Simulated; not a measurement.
# In3Cu (Pm-3m): notebook

The runs below take In3Cu through band structure, with PBEsol.

Everything below comes from runs of the program. Logs are shortened: lines on timing, memory, paths and dates and some standing lists are left out, and cuts for length are marked.

## Step 1: The structure

Symmetry: Pm-3m, No. 221, cubic system. Conventional cell: a = 4.483 Å, b = 4.483 Å, c = 4.483 Å, α = 90.00°, β = 90.00°, γ = 90.00°. In (site symmetry 4/mmm) is surrounded by 8 In at 3.17 Å and 4 Cu at 3.17 Å. Cu (site symmetry m-3m) is surrounded by 12 In at 3.17 Å.

The cell comes from a database or a generator and needn't be the stable form of this composition.

## Step 2: Band structure, PBEsol

input.yaml

```yaml
crystal:
  lattice:
    - [4.482767, 0.0, 0.0]
    - [0.0, 4.482767, 0.0]
    - [0.0, 0.0, 4.482767]
  atoms:
    - { symbol: In, position: [0.5, 0.5, 0.0] }
    - { symbol: In, position: [0.5, 0.0, 0.5] }
    - { symbol: In, position: [0.0, 0.5, 0.5] }
    - { symbol: Cu, position: [0.0, 0.0, 0.0] }
kpoints:
  mp_grid: { grid: [6, 6, 6] }
  band_path:
    path:
      - [0.0, 0.0, 0.0]
      - [0.0, 0.5, 0.0]
      - [0.5, 0.5, 0.0]
      - [0.0, 0.0, 0.0]
      - [0.5, 0.5, 0.5]
      - [0.0, 0.5, 0.0]
    npoints: 10
scf:
  occupations: { method: fermi_dirac, width: 0.05 }
hamiltonian:
  xc: pbesol
  pseudopotentials: { kind: all_electron, lapw: { basis_error: 0.002 } }
output:
  forces: true
  stress: true
  eigenvalues: true
```

Potentials or basis: all-electron LAPW, scalar-relativistic.

Started as:

```console
> dft run input.yaml --threads 2 --pin off --max-ram 8192MiB --backend cpu --events-out ev --progress --plain --runs-dir out
```

The program printed:

```text
Warning: RAYON_NUM_THREADS=2 ignored (pool sized by the plan → 2); use --threads N
LAPW: plane waves up to 6.796 Å⁻¹, error target 2.0e-3 eV per atom; small_component_spin mean_spin; Cu in spheres of 1.585 Å, 19 of its electrons in bands, Dirac shells []; In in spheres of 1.585 Å, 21 of its electrons in bands, Dirac shells [] (how accurate: hamiltonian.pseudopotentials.lapw.basis_error, Limitations)
Engine: dft, aarch64-unknown-linux-gnu
Pseudopotentials: kind: all_electron
Pseudopotential: In, LAPW, valence charge 21, lapw/all_electron/scalar/gaussian/In, Koelling and Harmon's equation, gaussian nucleus
Pseudopotential: Cu, LAPW, valence charge 19, lapw/all_electron/scalar/gaussian/Cu, Koelling and Harmon's equation, gaussian nucleus
Functional definition: PBEsol
  exchange = pbesol_x
  correlation = pbesol_c
Crystal: 4 atoms, lattice volume = 90.082 Å³
Basis set: ecut = 175.9527391235142 eV, 461 PW (Γ), exchange–correlation at level 2
Bands: 50, of which v1, the nominal top of the filled ones, is band 41 counted from 1 (40 counted from 0)
Symmetry: 48 space group operations
Space group: Pm-3m (ITA 221), of the structure as read, at distance tolerance 4.5e-5 Å
k-points: 20 of 216
Non-local potential: In, projectors of the file, none
Non-local potential: Cu, projectors of the file, none
Initial density: superposition of atomic densities (chi_scale 0.1, normalization cell, long waves kept (reshape's long-wave potential 0.00 eV rms))
Initial wavefunctions: plane waves of lowest kinetic energy (no species holds an atomic orbital)
Functional: x = pbesol(κ = 0.804, μ = 0.12345679012345678), c = pbesol(β = 0.046)
iter 1 solved again at ethr=7.56e-4 eV; its pass at ethr=1.00e-1 eV (dr2=6.20e-1 eV) is discarded
SCF iter   1: F=—  HF=-524918.780637 eV  |F-HF|=—  |Δ(HF+E_count)|=         —  Δρ=1.80e-2  dr2=6.21e-1  ethr=7.56e-4  ⟨swp⟩=2.4  Hψ=6351  notcnv=0
preconditioner: auto → Kerker (q_TF=auto, 2.686 Å⁻¹)  [metal: Δε(μ)=0.147 eV  Ē_g=14.118 eV  σ=0.050 eV  W_gap=0.47  n_scr=26 (ndim 8)  ℏωp=27.7 eV  f_vac=0.000  D(μ)=1.98/eV (n_scr^D=18)]
SCF iter   2: F=—  HF=-524923.252393 eV  |F-HF|=—  |Δ(HF+E_count)|=    4.47e0  Δρ=1.99e-2  dr2=1.03e0  ethr=7.56e-4  ⟨swp⟩=3.1  Hψ=3377  notcnv=0  recentre
preconditioner: auto → Resta (q_TF=auto, 2.686 Å⁻¹)  ε∞=4.2  [insulator: Δε(μ)=0.126 eV  Ē_g=15.457 eV  σ=0.050 eV  W_gap=0.50  n_scr=26 (ndim 8)  ℏωp=27.7 eV  f_vac=0.000  D(μ)=1.74/eV (n_scr^D=6)  ε∞_Penn≈4.2]
SCF iter   3: F=—  HF=-524917.992985 eV  |F-HF|=—  |Δ(HF+E_count)|=    5.26e0  Δρ=7.65e-3  dr2=1.34e-1  ethr=7.56e-4  ⟨swp⟩=3.0  Hψ=3267  notcnv=0
iter 4 solved again at ethr=7.29e-6 eV; its pass at ethr=1.63e-4 eV (dr2=5.98e-3 eV) is discarded
SCF iter   4: F=—  HF=-524917.814545 eV  |F-HF|=—  |Δ(HF+E_count)|=   1.78e-1  Δρ=2.64e-3  dr2=5.98e-3  ethr=7.29e-6  ⟨swp⟩=2.0  Hψ=5201  notcnv=0
SCF iter   5: F=—  HF=-524917.812490 eV  |F-HF|=—  |Δ(HF+E_count)|=   2.05e-3  Δρ=1.74e-3  dr2=3.46e-3  ethr=7.29e-6  ⟨swp⟩=2.0  Hψ=3012  notcnv=0
SCF iter   6: F=—  HF=-524917.808263 eV  |F-HF|=—  |Δ(HF+E_count)|=   4.23e-3  Δρ=8.94e-4  dr2=1.31e-3  ethr=4.21e-6  ⟨swp⟩=2.0  Hψ=3011  notcnv=0
SCF iter   7: F=—  HF=-524917.806518 eV  |F-HF|=—  |Δ(HF+E_count)|=   1.75e-3  Δρ=2.64e-4  dr2=1.79e-4  ethr=1.59e-6  ⟨swp⟩=2.9  Hψ=3054  notcnv=0
SCF iter   8: F=—  HF=-524917.806446 eV  |F-HF|=—  |Δ(HF+E_count)|=   7.19e-5  Δρ=1.76e-4  dr2=8.13e-5  ethr=2.18e-7  ⟨swp⟩=2.0  Hψ=3011  notcnv=0
SCF iter   9: F=—  HF=-524917.806356 eV  |F-HF|=—  |Δ(HF+E_count)|=   8.94e-5  Δρ=5.38e-5  dr2=7.30e-6  ethr=9.91e-8  ⟨swp⟩=2.0  Hψ=3011  notcnv=0
SCF iter  10: F=—  HF=-524917.806348 eV  |F-HF|=—  |Δ(HF+E_count)|=   8.87e-6  Δρ=8.46e-6  dr2=1.72e-7  ethr=8.91e-9  ⟨swp⟩=2.0  Hψ=3013  notcnv=0
SCF iter  11: F=-524917.806347 eV  HF=-524917.806347 eV  |F-HF|=1.39e-8  |Δ(HF+E_count)|=   1.69e-7  Δρ=1.32e-6  dr2=4.28e-9  ethr=2.09e-10  ⟨swp⟩=2.0  Hψ=3013  notcnv=0
SCF 1 converged in 11 iterations: F = -524917.806347 eV  dr2 = 4.28e-9
NSCF: frozen V_eff on 51 k-points
SCF converged after 11 iterations
Free energy (F): -524917.806347 eV
Harris-Foulkes:  -524917.806347 eV  (|F-HF|=1.39e-8)
Internal energy: -524917.790529 eV  (E = F + TS)
E sigma→0 (E₀):  -524917.798438 eV
Entropy (-TS):   -0.015819 eV (-3.955 meV/atom)
Fermi energy:    13.736488 eV
--- Per-component energies (eV) ---
  E_band       = -2026.064147
  E_kinetic    = 549454.156767
  E_xc         = -14641.401812
  E_electrostatic = -1059730.545484  (all electrons and nuclei)
  E_smearing   = -0.015819  (= −TS)
  E_closure    = 0.000000  (closes the sum)
  E_atoms      = -524905.346318  (free atoms, spherical and without spin; not in F)
  Σ components = -524917.806347   (vs F -524917.806347, Δ=0.00e0)
  Basis errors (estimates in eV, not in F): energy 3.4e-4 per atom: plane waves 3.3e-4 (1.7e-4 summed), levels above the bands 1.4e-67, relativity 8.4e-9, radial functions 1.1e-5, core shells 2.6e-9; eigenvalues (radial functions only) 7.0e-6; not estimated: angular momenta, meshes, grids; target (lapw.basis_error) 2.0e-3; muffin-tin radii Cu 1.585 Å, In 1.585 Å
--- Forces (eV/Å), atoms counted from 1 ---
  atom   1  In    -0.00000000    -0.00000000    -0.00000000
  atom   2  In     0.00000000    -0.00000000    -0.00000000
  atom   3  In     0.00000000     0.00000000    -0.00000000
  atom   4  Cu    -0.00000000     0.00000000    -0.00000000
  max |Σ_I F_I| component: 4.52e-31 eV/Å
--- Stress (GPa, compression-positive) ---
       -2.920646      -0.000000       0.000000
       -0.000000      -2.920646       0.000000
        0.000000       0.000000      -2.920646
  P = ⅓ Tr σ = -2.9206 GPa (-29.206 kbar)
--- Band table (eV; the first three rows and the last of 20) ---
  k-point 0: bands = ["-101.4518", "-101.4507", "-101.4507", "-98.1100", "-59.9865", "-59.9865", "-59.9865", "-59.9652", "-59.9652", "-59.9652", "-59.9648", "-59.9648", "-59.9648", "-55.6557", "-55.6557", "-55.6557", "-1.0445", "-1.0305", "-1.0305", "-1.0305", "-0.8052", "-0.8052", "-0.5712", "-0.5712", "-0.5712", "-0.4804", "-0.4804", "-0.3402", "-0.2919", "-0.2919", "-0.2919", "4.1362", "10.8297", "10.8297", "11.4042", "11.4042", "11.4042", "11.9936", "11.9936", "11.9936", "13.1022", "13.1022", "14.3574", "18.8773", "18.8773", "18.8773", "19.4704", "19.4704", "19.4704", "22.9239"]
  k-point 1: bands = ["-101.4517", "-101.4507", "-101.4507", "-98.1100", "-59.9863", "-59.9863", "-59.9862", "-59.9653", "-59.9653", "-59.9652", "-59.9652", "-59.9649", "-59.9649", "-55.6557", "-55.6557", "-55.6557", "-1.0226", "-1.0095", "-0.9889", "-0.9889", "-0.7982", "-0.7757", "-0.5792", "-0.5739", "-0.5739", "-0.5078", "-0.4796", "-0.3640", "-0.3459", "-0.3459", "-0.2918", "4.3543", "9.6967", "10.8981", "11.2775", "11.2775", "11.4037", "11.4312", "12.3814", "12.3814", "13.1049", "13.9185", "15.7926", "18.0036", "18.0091", "18.0091", "18.4169", "19.5070", "19.5070", "23.0417"]
  k-point 2: bands = ["-101.4515", "-101.4509", "-101.4507", "-98.1100", "-59.9860", "-59.9860", "-59.9854", "-59.9660", "-59.9656", "-59.9656", "-59.9652", "-59.9650", "-59.9650", "-55.6557", "-55.6557", "-55.6557", "-1.0060", "-0.9240", "-0.8729", "-0.8729", "-0.7811", "-0.7016", "-0.5960", "-0.5880", "-0.5880", "-0.5815", "-0.4796", "-0.4780", "-0.4780", "-0.4249", "-0.2918", "5.0032", "7.8215", "11.0509", "11.1496", "11.1496", "11.4027", "11.4153", "13.1130", "13.2747", "13.2747", "14.3914", "16.2711", "16.2711", "16.8360", "16.8964", "18.8901", "20.2900", "20.2900", "23.3951"]
  k-point 19: bands = ["-101.4510", "-101.4510", "-101.4510", "-98.1100", "-59.9940", "-59.9805", "-59.9805", "-59.9702", "-59.9702", "-59.9702", "-59.9613", "-59.9613", "-59.9613", "-55.6557", "-55.6557", "-55.6557", "-0.9013", "-0.9013", "-0.9013", "-0.8606", "-0.8018", "-0.8018", "-0.8018", "-0.5547", "-0.5547", "-0.5547", "-0.5054", "-0.5054", "-0.3383", "-0.3383", "-0.3383", "9.2816", "9.2816", "9.2816", "9.9222", "10.9339", "10.9339", "10.9339", "11.4686", "11.4686", "11.9640", "11.9640", "11.9640", "12.6137", "23.5268", "23.5268", "24.1642", "24.1642", "24.1642", "24.8365"]
```

Run time: 17 s. Hardware: 2 threads of Arm Neoverse V1, shared host; peak memory 0.39 GiB.

What came out:

```
Free energy             : -524917.8063 eV
Pressure                : -2.9 GPa
Band gap along the path : none (metal or under the smearing width)
```

Levels at the corners of the path, in eV from the Fermi level:
```tsv
point	band 39	band 40	band 41	band 42	band 43	band 44
Γ	-1.74	-1.74	-0.63	-0.63	0.62	5.14
X	-0.62	0.56	0.56	1.05	1.20	1.20
M	-2.21	-2.10	2.33	2.39	3.00	3.00
Γ	-1.74	-1.74	-0.63	-0.63	0.62	5.14
R	-2.27	-2.27	-1.77	-1.77	-1.77	-1.12
X	-0.62	0.56	0.56	1.05	1.20	1.20
```

Caveat: spin-orbit coupling is left out, which moves the levels of the heavy elements.

## Step 3: Band structure, PBEsol

Changes to input.yaml since step 2:

```diff
@@ -25,3 +25,6 @@
   xc: pbesol
-  pseudopotentials: { kind: all_electron, lapw: { basis_error: 0.002 } }
+  pseudopotentials:
+    kind: all_electron
+    lapw: { basis_error: 0.002 }
+    relativity: none
 output:
```

Potentials or basis: all-electron LAPW, non-relativistic.

Started as:

```console
> dft run input.yaml --threads 2 --pin off --max-ram 8192MiB --backend cpu --events-out ev --progress --plain --runs-dir out
```

Run time: 18 s. Hardware: 2 threads of Arm Neoverse V1, shared host; peak memory 0.38 GiB.

Results (log left out):

| Item | Value |
| --- | --- |
| Free energy | -513157.2020 eV |
| Pressure | -2.8 GPa |
| Band gap along the path | none (metal or under the smearing width) |

Levels at the corners of the path, in eV from the Fermi level:
| point | band 37 | band 38 | band 39 | band 40 | band 41 | band 42 | band 43 | band 44 | band 45 | band 46 |
| --- | --- | --- | --- | --- | --- | --- | --- | --- | --- | --- |
| Γ | -2.70 | -2.07 | -2.07 | -2.07 | -0.29 | -0.29 | 0.48 | 4.89 | 4.89 | 4.89 |
| X | -2.70 | -2.67 | 0.11 | 0.19 | 0.19 | 0.84 | 0.84 | 1.38 | 1.92 | 2.24 |
| M | -2.88 | -2.66 | -2.56 | -2.46 | 1.97 | 2.47 | 2.65 | 2.65 | 3.11 | 3.11 |
| Γ | -2.70 | -2.07 | -2.07 | -2.07 | -0.29 | -0.29 | 0.48 | 4.89 | 4.89 | 4.89 |
| R | -3.13 | -3.13 | -2.64 | -2.64 | -1.96 | -1.96 | -1.96 | -1.29 | 9.59 | 9.59 |
| X | -2.70 | -2.67 | 0.11 | 0.19 | 0.19 | 0.84 | 0.84 | 1.38 | 1.92 | 2.24 |

Caveat: relativity is left out, which matters for the heavier elements; spin-orbit coupling is left out, which moves the levels of the heavy elements.

## Step 4: Band structure, PBEsol

Changes to input.yaml since step 3:

```diff
@@ -25,6 +25,3 @@
   xc: pbesol
-  pseudopotentials:
-    kind: all_electron
-    lapw: { basis_error: 0.002 }
-    relativity: none
+  pseudopotentials: { kind: all_electron, datasets: crystal }
 output:
```

Potentials or basis: all-electron PAW datasets made for the crystal.

Started as:

```console
> dft run input.yaml --threads 2 --pin off --max-ram 8192MiB --backend cpu --events-out ev --progress --plain --runs-dir out
```

Wall time 12 s (2 threads of Arm Neoverse V1, shared host); peak memory 0.53 GiB.

Results (log left out):

```
Free energy             : -524917.8075 eV
Pressure                : -2.9 GPa
Band gap along the path : none (metal or under the smearing width)
```

Levels at the corners of the path, in eV from the Fermi level:
```tsv
point	band 22	band 23	band 24	band 25	band 26	band 27	band 28	band 29
Γ	-1.74	-1.74	-1.74	-0.63	-0.63	0.62	5.14	5.14
X	-2.30	-0.62	0.56	0.56	1.05	1.20	1.20	2.37
M	-2.30	-2.21	-2.10	2.33	2.39	3.00	3.00	3.06
Γ	-1.74	-1.74	-1.74	-0.63	-0.63	0.62	5.14	5.14
R	-2.80	-2.27	-2.27	-1.77	-1.77	-1.77	-1.12	9.79
X	-2.30	-0.62	0.56	0.56	1.05	1.20	1.20	2.37
```

Caveat: spin-orbit coupling is left out, which moves the levels of the heavy elements.

## Step 5: Band structure, PBEsol

Changes to input.yaml since step 4:

```diff
@@ -25,3 +25,6 @@
   xc: pbesol
-  pseudopotentials: { kind: all_electron, datasets: crystal }
+  pseudopotentials:
+    kind: all_electron
+    lapw: { basis_error: 0.002 }
+    dirac_shells: { Cu: ["2p"], In: ["3p", "3d"] }
 output:
```

Potentials or basis: all-electron LAPW, inner shells corrected to Dirac's equation.

Started as:

```console
> dft run input.yaml --threads 2 --pin off --max-ram 8192MiB --backend cpu --events-out ev --progress --plain --runs-dir out
```

Run time: 17 s. Hardware: 2 threads of Arm Neoverse V1, shared host; peak memory 0.39 GiB.

Results (log left out):

```yaml
Free_energy: -525044.4897 eV
Pressure: -2.9 GPa
Band_gap_along_the_path: none (metal or under the smearing width)
```

Levels at the corners of the path, in eV from the Fermi level:
```
point  band 38  band 39  band 40  band 41  band 42  band 43  band 44  band 45
    Γ    -1.74    -1.74    -1.74    -0.63    -0.63     0.62     5.14     5.14
    X    -2.30    -0.62     0.56     0.56     1.05     1.20     1.20     2.37
    M    -2.30    -2.21    -2.10     2.33     2.39     3.00     3.00     3.06
    Γ    -1.74    -1.74    -1.74    -0.63    -0.63     0.62     5.14     5.14
    R    -2.80    -2.27    -2.27    -1.77    -1.77    -1.77    -1.12     9.79
    X    -2.30    -0.62     0.56     0.56     1.05     1.20     1.20     2.37
```

Caveat: spin-orbit coupling is left out, which moves the levels of the heavy elements.

## Step 6: Overview

```tsv
potentials or basis	cutoff (eV)	basis error allowed	pressure (GPa)
all-electron LAPW, scalar-relativistic	176	0.002 eV/atom	-2.9
all-electron LAPW, non-relativistic	176	0.002 eV/atom	-2.8
all-electron PAW datasets made for the crystal	260	-	-2.9
all-electron LAPW, inner shells corrected to Dirac's equation	176	0.002 eV/atom	-2.9
```

Alike in all rows: task band structure; level PBEsol; no spin polarisation; cell as given; k mesh 6 × 6 × 6; smearing fermi-dirac 0.05 eV.

Caveats: spin-orbit coupling is left out, which moves the levels of the heavy elements; relativity is left out, which matters for the heavier elements (some runs).

Compare energies only between runs with the same functional and basis.
